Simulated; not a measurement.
# GdGaTeO6 (P-31c): electronic structure

What is the electronic structure of GdGaTeO6 (P-31c) at the cell found before?

Method: DFT PBE+U (U_eff = 6 eV on Gd 4f), scalar-relativistic, plane waves, PAW.

**What was measured.**

From “Chirality and Magnetocaloricity in GdFeTeO6 as Compared to GdGaTeO6”, 2021, pmc:8539160, for a powder of GdGaTeO6: lattice constant a 5.11096 ± 0.00006 Å; lattice constant c 9.91922 ± 0.00017 Å.

The results are compared with them further down.

## (1) The system as given

Symmetry: P-31c, No. 163, trigonal system. Conventional cell: a = 5.181 Å, b = 5.181 Å, c = 10.051 Å, α = 90.00°, β = 90.00°, γ = 120.00°. Gd (site symmetry -3) has 6 O at 2.36 Å in its first shell of neighbours. Ga (site symmetry 32) is surrounded by 6 O at 2.01 Å and 3 Te at 2.99 Å. Around Te (site symmetry 32) lie 6 O at 1.95 Å and 3 Ga at 2.99 Å. O (site symmetry 1) has 1 Te at 1.95 Å and 1 Ga at 2.01 Å and 1 Gd at 2.36 Å in its first shell of neighbours.

Structure file:

```cif
data_structure
_symmetry_space_group_name_H-M 'P-31c'
_symmetry_Int_Tables_number 163
_cell_length_a 5.1806
_cell_length_b 5.1806
_cell_length_c 10.0505
_cell_angle_alpha 90.000
_cell_angle_beta 90.000
_cell_angle_gamma 120.000
_cell_volume 233.61
loop_
_atom_site_label
_atom_site_type_symbol
_atom_site_symmetry_multiplicity
_atom_site_Wyckoff_symbol
_atom_site_fract_x
_atom_site_fract_y
_atom_site_fract_z
_atom_site_occupancy
Gd1 Gd 2 b 0.00000 0.00000 0.50000 1
Ga1 Ga 2 c 0.33333 0.66667 0.25000 1
Te1 Te 2 d 0.33333 0.66667 0.75000 1
O1 O 12 i 0.63957 0.63121 0.35890 1
```

The moments start at Gd 7.57, -7.57 μB.

## (2) Bands and density of states at the final cell

Contents of input.yaml:

```yaml
crystal:
  lattice:
    - [5.1806250807, 0.0, 0.0]
    - [-2.5903125403, 4.4865529274, 0.0]
    - [0.0, 0.0, 10.0505140203]
  atoms:
    - { symbol: Gd, position: [0.0, 0.0, 0.5], spin: 7.57 }
    - { symbol: Gd, position: [0.0, 0.0, 0.0], spin: -7.57 }
    - { symbol: Ga, position: [0.3333333333, 0.6666666667, 0.2499999963] }
    - { symbol: Ga, position: [0.6666666667, 0.3333333333, 0.7500000037] }
    - { symbol: Te, position: [0.3333333333, 0.6666666667, 0.750000001] }
    - { symbol: Te, position: [0.6666666667, 0.3333333333, 0.249999999] }
    - { symbol: O, position: [0.6395661451, 0.6312112861, 0.3589016599] }
    - { symbol: O, position: [0.991645141, 0.3604338549, 0.3589016599] }
    - { symbol: O, position: [0.3687887139, 0.008354859, 0.3589016599] }
    - { symbol: O, position: [0.3604338549, 0.3687887139, 0.6410983401] }
    - { symbol: O, position: [0.008354859, 0.6395661451, 0.6410983401] }
    - { symbol: O, position: [0.6312112861, 0.991645141, 0.6410983401] }
    - { symbol: O, position: [0.3687887084, 0.3604338484, 0.1410983381] }
    - { symbol: O, position: [0.9916451401, 0.6312112916, 0.1410983381] }
    - { symbol: O, position: [0.6395661516, 0.0083548599, 0.1410983381] }
    - { symbol: O, position: [0.6312112916, 0.6395661516, 0.8589016619] }
    - { symbol: O, position: [0.0083548599, 0.3687887084, 0.8589016619] }
    - { symbol: O, position: [0.3604338484, 0.9916451401, 0.8589016619] }
basis:
  ecutwfc: 420
  ecutrho_ratio: 4
kpoints:
  mp_grid: { grid: [4, 4, 2] }
  band_path:
    path:
      - [[0.0, 0.0, 0.0], [0.5, 0.0, 0.0], [0.33333333, 0.33333333, 0.0], [0.0, 0.0, 0.0], [0.0, 0.0, 0.5], [0.5, 0.0, 0.5], [0.33333333, 0.33333333, 0.5], [0.0, 0.0, 0.5]]
      - [[0.5, 0.0, 0.5], [0.5, 0.0, 0.0]]
      - [[0.33333333, 0.33333333, 0.5], [0.33333333, 0.33333333, 0.0], [0.33333333, 0.33333333, -0.5]]
    npoints: 10
hamiltonian:
  xc: pbe
  hubbard: { sites: [{ species: Gd, l: f, u_eff: 6.0 }] }
scf:
  occupations: { method: gaussian, width: 0.05 }
  lower_state_search: "off"
  n_extra_bands: 57
output:
  forces: true
  stress: true
  eigenvalues: true
  populations: true
  hubbard: { sites: [{ species: Gd, l: f }] }
  dos: { projected: true, de: 0.02, nscf_kmesh: { grid: [6, 6, 3] } }
  bader: false
magnetization:
  spin_polarized: true
checkpoint:
  read: start.run
  write: ck
  compress: false
  write_wavefunctions: false
  write_every: 100000
```

The run starts from a saved state of the same cell, the folder start.run.

Run with:

```console
$ dft run input.yaml --threads 8 --pin off --max-ram 22528MiB --backend cpu --events-out ev --progress --plain --runs-dir out
```

The program printed:

```text
Warning: RAYON_NUM_THREADS=8 ignored (pool sized by the plan → 8); use --threads N
Gd: projections on atomic orbitals take those of the free atom [Kr 4d10] 4f7 5s2 5p6 5d1 6s2, of charge +0.00 (hamiltonian.pseudopotentials.projection_atoms); the dataset's partial waves leave at most 2.5e-4 of an orbital's norm unspanned inside its sphere
Ga: projections on atomic orbitals take those of the free atom [Ar] 3d10 4s2 4p1, of charge +0.00 (hamiltonian.pseudopotentials.projection_atoms); the dataset's partial waves leave at most 1.1e-6 of an orbital's norm unspanned inside its sphere
Te: projections on atomic orbitals take those of the free atom [Kr] 4d10 5s2 5p4, of charge +0.00 (hamiltonian.pseudopotentials.projection_atoms); the dataset's partial waves leave at most 7.8e-6 of an orbital's norm unspanned inside its sphere
O: projections on atomic orbitals take those of the free atom [He] 2s2 2p4, of charge +0.00 (hamiltonian.pseudopotentials.projection_atoms); the dataset's partial waves leave at most 1.9e-8 of an orbital's norm unspanned inside its sphere
scf.n_extra_bands = 57 over 83 filled bands (N_el = 166.0): the run solves 140 bands
Engine: dft, aarch64-unknown-linux-gnu
Pseudopotentials: kind: paw
Pseudopotential: Gd, paw, valence charge 18, recommended cutoff 420 eV (normal), Gd.paw
Pseudopotential: Ga, paw, valence charge 13, recommended cutoff 420 eV (normal), Ga.paw
Pseudopotential: Te, paw, valence charge 16, recommended cutoff 420 eV (normal), Te.paw
Pseudopotential: O, paw, valence charge 6, recommended cutoff 420 eV (normal), O.paw
Functional definition: PBE
  parameter kappa = 0.804
  parameter beta = 0.06672455060314922
  exchange = pbe_x(kappa = kappa, mu = beta*pi^2/3)
  correlation = pbe_c(beta = beta)
Crystal: 18 atoms, lattice volume = 233.606 Å³
Basis set: ecut = 420 eV, 4587 PW (Γ), exchange–correlation on 72×72×144 points (8 copies of the dense FFT grid, shifted against one another)
Bands: 140, of which v1, the nominal top of the filled ones, is band 83 counted from 1 (82 counted from 0)
Symmetry: 6 space group operations
Space group: P-3 (ITA 147), of the structure as read, at distance tolerance 6.2e-5 Å
Magnetic group: BNS 163.83 (UNI 1313), of the structure as read, at distance tolerance 6.2e-5 Å
k-points: 8 of 32
Non-local potential: Gd, projectors of the file, l = 0: 3, l = 1: 2, l = 2: 2, l = 3: 3
Non-local potential: Ga, projectors of the file, l = 0: 2, l = 1: 2, l = 2: 3, l = 3: 1
Non-local potential: Te, projectors of the file, l = 0: 2, l = 1: 2, l = 2: 2, l = 3: 2
Non-local potential: O, projectors of the file, l = 0: 2, l = 1: 2, l = 2: 1
PAW form: soft (Blöchl's): semilocal exchange-correlation on the pseudo side does not see the compensation charge
PAW one-centre angular grid: Gd, 590 points (default); XC on 64 Gauss nodes
PAW one-centre angular grid: Ga, 590 points (default); XC on 64 Gauss nodes
PAW one-centre angular grid: Te, 590 points (default); XC on 64 Gauss nodes
PAW one-centre angular grid: O, 110 points (default); XC on 64 Gauss nodes
Initial density: read from a saved state, or passed on in memory by an earlier SCF of this step, an earlier step, the calling program or the single point that the run made first
Starting moments: Σ|m| = 15.14 μB on 2 of 18 sites; this step starts from the density that it was given
Initial wavefunctions: pseudopotential atomic-orbital guess
Functional: x = pbe(κ = 0.804, μ = 0.2195149727645171), c = pbe(β = 0.06672455060314922)
iter 1 solved again at ethr=5.66e-8 eV; its pass at ethr=3.10e-3 eV (dr2=9.40e-5 eV) is discarded
SCF iter   1: F=—  HF=-47005.217816 eV  |F-HF|=—  |Δ(HF+E_count)|=         —  Δρ=3.53e-7 (↑3.53e-7 ↓3.51e-7)  dr2=1.41e-9  dr2_m=3.09e-12  M=0.000 μB ∫|m|=14.161 μB  β_m=0.30  ethr=5.66e-8  ⟨swp⟩=7.1  Hψ=16865  notcnv=0
eigensolver tolerance schedule: the retry pair's looser diagonalisation over-reported the residual by 66741.38 of it (diagonalisation noise at an unbounded share of the residual, at the tolerance the schedule requests for it); recorded, not acted on — ethr = c·dr2/N_el stays at c = 1.0e-1
preconditioner: auto → Resta (q_TF=auto, 2.577 Å⁻¹)  ε∞=3.4  [insulator: Δε(μ)=3.100 eV  Ē_g=18.849 eV  σ=0.050 eV  W_gap=1.00  n_scr=68 (ndim 8)  ℏωp=29.0 eV  f_vac=0.076  D(μ)=0.00/eV (n_scr^D=0)  ε∞_Penn≈3.4]
spin=Collinear: Resta preconditioning applied to the charge; magnetization (m = ρ↑ − ρ↓) channel mixes plain (no charge-response kernel on spin).
SCF iter   2: F=-47005.217813 eV  HF=-47005.217813 eV  |F-HF|=2.11e-10  |Δ(HF+E_count)|=   3.12e-6  Δρ=2.03e-7 (↑2.03e-7 ↓1.88e-7)  dr2=3.11e-10  dr2_m=6.33e-13  M=0.000 μB ∫|m|=14.161 μB  ethr=1.00e-12  ⟨swp⟩=10.0  Hψ=11385  notcnv=0
SCF 1 converged in 2 iterations: F = -47005.217813 eV  dr2 = 3.11e-10
NSCF: frozen V_eff on 103 k-points
NSCF: frozen V_eff on 22 k-points
SCF converged after 2 iterations
Magnetization: 0.0000 μB (83.0000 up, 83.0000 down)
Absolute magnetization: 14.1611 μB (∫|ρ↑−ρ↓|, with the PAW one-centre terms)
Spin contamination: 7.0137 ħ² per cell (⟨S²⟩ above its minimum at these occupations)
Per-site moments (μB) at R_I (Å): [(6.878655702761178, 0.974446972910245), (-6.878655700858192, 0.9744469577074427), (-4.729827162615391e-9, 0.8291171961643424), (-4.7298274494223264e-9, 0.8291171961643422), (-2.9936029765508195e-9, 0.8057793334623353), (-2.9936030202099516e-9, 0.8057793334623355), (-0.0057628911141524505, 0.8057793334623358), (-0.0057628911141521764, 0.8057793334623355), (-0.005762891114152081, 0.8057793334623358), (-0.005762891114152296, 0.8057793334623358), (-0.005762891114152434, 0.8057793334623355), (-0.005762891114152666, 0.8057793334623353), (0.005762917147442544, 0.8057793367769935), (0.005762917147442806, 0.8057793367769931), (0.005762917147442965, 0.8057793367769932), (0.005762917147442776, 0.8057793367769932), (0.005762917147442603, 0.8057793367769933), (0.005762917147442762, 0.8057793367769929)]
Free energy (F): -47005.217813 eV
Harris-Foulkes:  -47005.217813 eV  (|F-HF|=2.11e-10)
Internal energy: -47005.217813 eV  (E = F + TS)
E sigma→0 (E₀):  -47005.217813 eV
Fermi energy:    9.650312 eV
--- Per-component energies (eV) ---
  E_band       = -706.802822
  E_kinetic    = 3511.707906
  E_local      = -14794.829458  (includes V_loc(G=0)·N_el)
  E_nonlocal   = 1399.868179
  E_hartree    = 6722.946558
  E_xc         = -1736.815097
  E_vxc        = -1959.318601  (∫ρ·V_xc dr)
  E_hubbard    = 0.259517  (on-site DFT+U / exact-exchange correction)
  E_vhub       = -41.706595  (the Hubbard potential's part of the band-sum identity)
  E_paw        = -28128.693449  (= ΣΔE_a)
  E_vpaw       = -2268.446481  (= ΣTr[D̂ρ^β])
  E_aug_tail   = 0.029059  (compensation charges beyond the density's cutoff)
  E_ewald      = -13979.691027
  E_smearing   = -0.000000  (= −TS)
  E_closure    = -0.000000  (closes the sum)
  Σ components = -47005.217813   (vs F -47005.217813, Δ=0.00e0)
--- Forces (eV/Å), atoms counted from 1 ---
  atom   1  Gd     0.00000000    -0.00000000     0.00000000
  atom   2  Gd    -0.00000000     0.00000000     0.00000000
  atom   3  Ga     0.00000000    -0.00000000     0.00000033
  atom   4  Ga     0.00000000     0.00000000    -0.00000033
  atom   5  Te    -0.00000000    -0.00000000    -0.00000004
  atom   6  Te     0.00000000     0.00000000     0.00000004
  atom   7  O     -0.00029696     0.00004766    -0.00045511
  atom   8  O      0.00018976     0.00023334    -0.00045511
  atom   9  O      0.00010720    -0.00028100    -0.00045511
  atom  10  O      0.00029696    -0.00004766     0.00045511
  atom  11  O     -0.00018976    -0.00023334     0.00045511
  atom  12  O     -0.00010720     0.00028100     0.00045511
  atom  13  O     -0.00018973     0.00023358     0.00045521
  atom  14  O      0.00029715     0.00004752     0.00045521
  atom  15  O     -0.00010742    -0.00028110     0.00045521
  atom  16  O      0.00018973    -0.00023358    -0.00045521
  atom  17  O     -0.00029715    -0.00004752    -0.00045521
  atom  18  O      0.00010742     0.00028110    -0.00045521
  max |Σ_I F_I| component: 8.13e-18 eV/Å
--- Stress (GPa, compression-positive) ---
        0.001583      -0.000000       0.000000
        0.000000       0.001583       0.000000
       -0.000000       0.000000       0.005618
  P = ⅓ Tr σ = 0.0029 GPa (0.029 kbar)
--- Band table (eV; the first three rows and the last of 16) ---
  k-point 0 ↑: bands = ["-34.7421", "-31.6657", "-29.2045", "-29.2045", "-29.2045", "-29.2045", "-29.1220", "-29.1220", "-29.1220", "-29.1220", "-29.1167", "-29.1167", "-12.4229", "-12.2803", "-12.2803", "-11.1764", "-11.1274", "-10.3335", "-10.3335", "-9.8108", "-8.9256", "-8.9256", "-8.8556", "-8.5029", "-8.5029", "-8.1516", "-8.0506", "-8.0506", "-7.5912", "-7.5912", "-4.1631", "-4.1631", "-4.1564", "-4.1564", "-4.1519", "-4.1432", "-3.9772", "-3.9772", "-3.9411", "-3.9411", "-1.1233", "-0.9542", "2.5105", "2.5557", "2.5557", "2.5716", "2.6264", "2.6264", "2.6380", "2.9786", "2.9786", "3.0008", "3.3550", "3.3990", "3.6023", "3.6023", "3.6242", "4.5576", "4.5576", "5.0064", "5.0064", "5.8433", "6.0814", "6.0814", "6.1452", "6.6221", "6.6221", "6.6416", "6.7414", "6.9345", "6.9345", "7.0406", "7.4034", "7.4034", "7.5241", "7.5241", "7.7713", "7.7713", "7.7862", "7.7862", "7.8056", "8.0835", "8.0835", "11.1997", "12.1339", "13.8680", "13.9099", "13.9582", "13.9582", "13.9929", "13.9929", "14.0160", "14.1645", "14.1645", "14.3443", "14.8172", "14.9459", "14.9612", "15.0473", "15.0473", "15.5460", "15.5561", "16.2974", "16.2974", "17.2494", "17.2494", "18.0186", "18.0186", "18.0639", "18.7787", "18.7787", "18.8349", "19.2333", "19.7260", "20.0869", "20.0869", "20.2008", "20.5161", "20.5161", "21.5076", "21.5601", "21.5601", "21.9309", "21.9486", "21.9667", "21.9667", "22.6399", "23.5711", "23.7099", "23.7099", "23.7202", "24.0250", "24.2370", "24.2370", "25.0260", "25.0260", "25.1760", "25.3559", "25.3559", "26.1903"]
[... 3 lines left out ...]
Occupation matrices written to <dir>
--- Löwdin populations: 18 sites ---
  site symbol       q [e]    m [muB]
     0     Gd     16.6844     7.0165
     1     Gd     16.6844    -7.0165
     2     Ga     12.0878    -0.0000
     3     Ga     12.0878    -0.0000
     4     Te     13.3062     0.0000
     5     Te     13.3062     0.0000
     6      O      6.7486    -0.0031
     7      O      6.7486    -0.0031
     8      O      6.7486    -0.0031
     9      O      6.7486    -0.0031
    10      O      6.7486    -0.0031
    11      O      6.7486    -0.0031
    12      O      6.7486     0.0031
    13      O      6.7486     0.0031
    14      O      6.7486     0.0031
    15      O      6.7486     0.0031
    16      O      6.7486     0.0031
    17      O      6.7486     0.0031
  spilling = 0.005180 (of n_electrons = 166.000000)
--- Occupation matrices: 2 shells (run DFT+U table (all-electron-ortho-atomic); ε = 3.71e-6) ---
  Gd0 f_4F: site group C3i (-3)
  Gd0 f_4F up     Tr n = 6.9970  λ = 0.999 0.999 0.999 1.000 1.000 1.000 1.000  [x(x2-3y2) 0.54 (T1u 0.93) Au(1.00) | 2× z(x2-y2) 0.46 (T1u 0.98) Eu(1.00) | y(3x2-y2) 0.95 (T2u 0.92) Au(1.00) | 2× xz2 0.46 (T2u 0.98) Eu(1.00) | z3 0.58 (A2u 0.99) Au(1.00)]
  Gd0 f_4F dn     Tr n = 0.0406  λ = 0.000 0.002 0.003 0.003 0.010 0.011 0.011  [z3 0.54 (A2u 1.00) Au(1.00) | y(3x2-y2) 0.98 (T2u 0.99) Au(1.00) | 2× xz2 0.34 (T2u 0.96) Eu(1.00) | x(x2-3y2) 0.53 (T1u 0.99) Au(1.00) | 2× z(x2-y2) 0.34 (T1u 0.96) Eu(1.00)]
  Gd1 f_4F: site group C3i (-3)
  Gd1 f_4F up     Tr n = 0.0406  λ = 0.000 0.002 0.003 0.003 0.010 0.011 0.011  [z3 0.54 (A2u 1.00) Au(1.00) | y(3x2-y2) 0.98 (T2u 0.99) Au(1.00) | 2× xz2 0.34 (T2u 0.96) Eu(1.00) | x(x2-3y2) 0.53 (T1u 0.99) Au(1.00) | 2× z(x2-y2) 0.34 (T1u 0.96) Eu(1.00)]
  Gd1 f_4F dn     Tr n = 6.9970  λ = 0.999 0.999 0.999 1.000 1.000 1.000 1.000  [x(x2-3y2) 0.54 (T1u 0.93) Au(1.00) | 2× z(x2-y2) 0.46 (T1u 0.98) Eu(1.00) | y(3x2-y2) 0.95 (T2u 0.92) Au(1.00) | 2× xz2 0.46 (T2u 0.98) Eu(1.00) | z3 0.58 (A2u 0.99) Au(1.00)]
  Tr n, λ and their labels are of the run-group-symmetrised matrices; stabiliser: 12 of 24 elements of G0×{1,Θ} (closed), max defect 2.9e-9 at τ = 7.9e-7
```

Wall time 47 s (8 threads of Arm Neoverse V2, shared host); peak memory 4.7 GiB.

This gives: volume 12.978 Å³/atom, pressure 0.00 GPa, gap on the mesh 3.10 eV, spin moments in the atoms' spheres Gd 6.88, -6.88 μB.

Levels next to the Fermi level at the named points, in eV from the valence-band top:

```tsv
point	filled	empty
Γ ↑	-0.30 -0.03 -0.03	3.09 4.02 5.76
M ↑	-0.18 -0.10 -0.10	3.65 4.34 5.54
K ↑	-0.16 -0.16 -0.11	3.90 3.90 5.74
A ↑	-0.18 -0.14 -0.14	3.58 3.65 5.72
L ↑	-0.19 -0.08 -0.06	3.89 4.03 5.57
H ↑	-0.13 -0.13 -0.01	3.89 3.89 5.72
H2 ↑	-0.13 -0.13 -0.01	3.89 3.89 5.72
Γ ↓	-0.30 -0.03 -0.03	3.09 4.02 5.76
M ↓	-0.18 -0.10 -0.10	3.65 4.34 5.54
K ↓	-0.16 -0.16 -0.11	3.90 3.90 5.74
A ↓	-0.18 -0.14 -0.14	3.58 3.65 5.72
L ↓	-0.19 -0.08 -0.06	3.89 4.03 5.57
H ↓	-0.13 -0.13 -0.01	3.89 3.89 5.72
H2 ↓	-0.13 -0.13 -0.01	3.89 3.89 5.72
```

Highest filled and lowest empty level along the path:

```tsv
distance (1/Å)	highest filled (eV)	lowest empty (eV)
0.00	-0.03	3.09
0.28	-0.04	3.60
0.56	-0.03	3.69
0.78	-0.09	3.66
0.94	-0.09	3.75
1.10	-0.11	3.90
1.43	0.00	3.83
1.75	-0.03	3.30
1.98	-0.03	3.12
2.10	-0.08	3.32
2.23	-0.14	3.58
2.51	-0.08	3.79
2.79	-0.06	3.89
3.01	-0.06	3.89
3.17	-0.03	3.88
3.33	-0.01	3.89
3.65	-0.03	3.90
3.98	-0.09	3.67
4.17	-0.06	3.87
4.29	-0.08	3.73
4.42	-0.10	3.65
4.51	-0.03	3.90
4.64	-0.13	3.91
4.76	-0.11	3.90
4.89	-0.03	3.88
5.01	0.00	3.88
```

States per cell in windows of 1 eV (zero at the valence-band top), total and by projection:

```tsv
from	to	up	down	O 2p	Gd 4f	Gd 5d	Te 5s
-7	-6	0.00	0.00	0.00	0.00	0.00	0.00
-6	-5	9.24	9.24	3.44	13.19	0.17	0.01
-5	-4	5.76	5.76	7.16	0.70	0.27	0.01
-4	-3	1.94	1.94	3.10	0.02	0.21	0.01
-3	-2	4.79	4.79	8.05	0.03	0.39	0.01
-2	-1	8.29	8.29	14.96	0.06	0.70	0.01
-1	0	10.98	10.98	20.90	0.08	0.34	0.01
0	1	0.00	0.00	0.00	0.00	0.00	0.00
1	2	0.00	0.00	0.00	0.00	0.00	0.00
2	3	0.00	0.00	0.00	0.00	0.00	0.00
3	4	1.47	1.47	1.31	0.03	0.34	0.86
4	5	0.53	0.53	0.52	0.02	0.09	0.34
5	6	8.26	8.26	0.33	13.43	2.03	0.02
6	7	4.83	4.83	1.14	0.29	6.14	0.10
```

The shells' filling, with natural orbitals sorted by occupation:

```tsv
shell	channel	electrons	over 0.8	0.2 to 0.8	under 0.2
Gd 4f (atom 1)	up	7.00	7	0	0
Gd 4f (atom 1)	down	0.04	0	0	7
Gd 4f (atom 2)	up	0.04	0	0	7
Gd 4f (atom 2)	down	7.00	7	0	0
```

Spin moments on the atoms, as numbers (without spin–orbit coupling a common turn of all moments is arbitrary):

```tsv
atom	x (μB)	y (μB)	z (μB)
Gd1	0.00	0.00	6.88
Gd2	0.00	0.00	-6.88
```

## (3) What came out

| quantity | value |
| --- | --- |
| pressure | 0.00 GPa |
| gap | 3.09 eV on the path, indirect |
| spin moments in spheres | Gd 6.88, -6.88 μB |

What this shows: Only this one magnetic order is considered here. It has an indirect gap of 3.09 eV on the path (valence top between K and H2, conduction bottom at Γ); the top 0.3 eV of the valence band is led by O 2p (97 % of the projected weight), the lowest 1 eV of the conduction band by O 2p (46 % of the projected weight, then Te 5s with 30 %). A measured lattice constant a of GdGaTeO6 is 5.11096 Å (powder; “Chirality and Magnetocaloricity in GdFeTeO6 as Compared to GdGaTeO6”, 2021, pmc:8539160); the calculated 5.181 Å misses it by +1.4 %. The calculation is for 0 K without zero-point motion. Measured lattice constant c of GdGaTeO6: 9.91922 Å (powder; “Chirality and Magnetocaloricity in GdFeTeO6 as Compared to GdGaTeO6”, 2021, pmc:8539160). This calculation gives 10.051 Å (+1.3 %). Open d and f shells can converge to several self-consistent states; these numbers belong to the ones reached here. Spin–orbit coupling is left out, though the cell holds Gd; it splits the 4f levels.
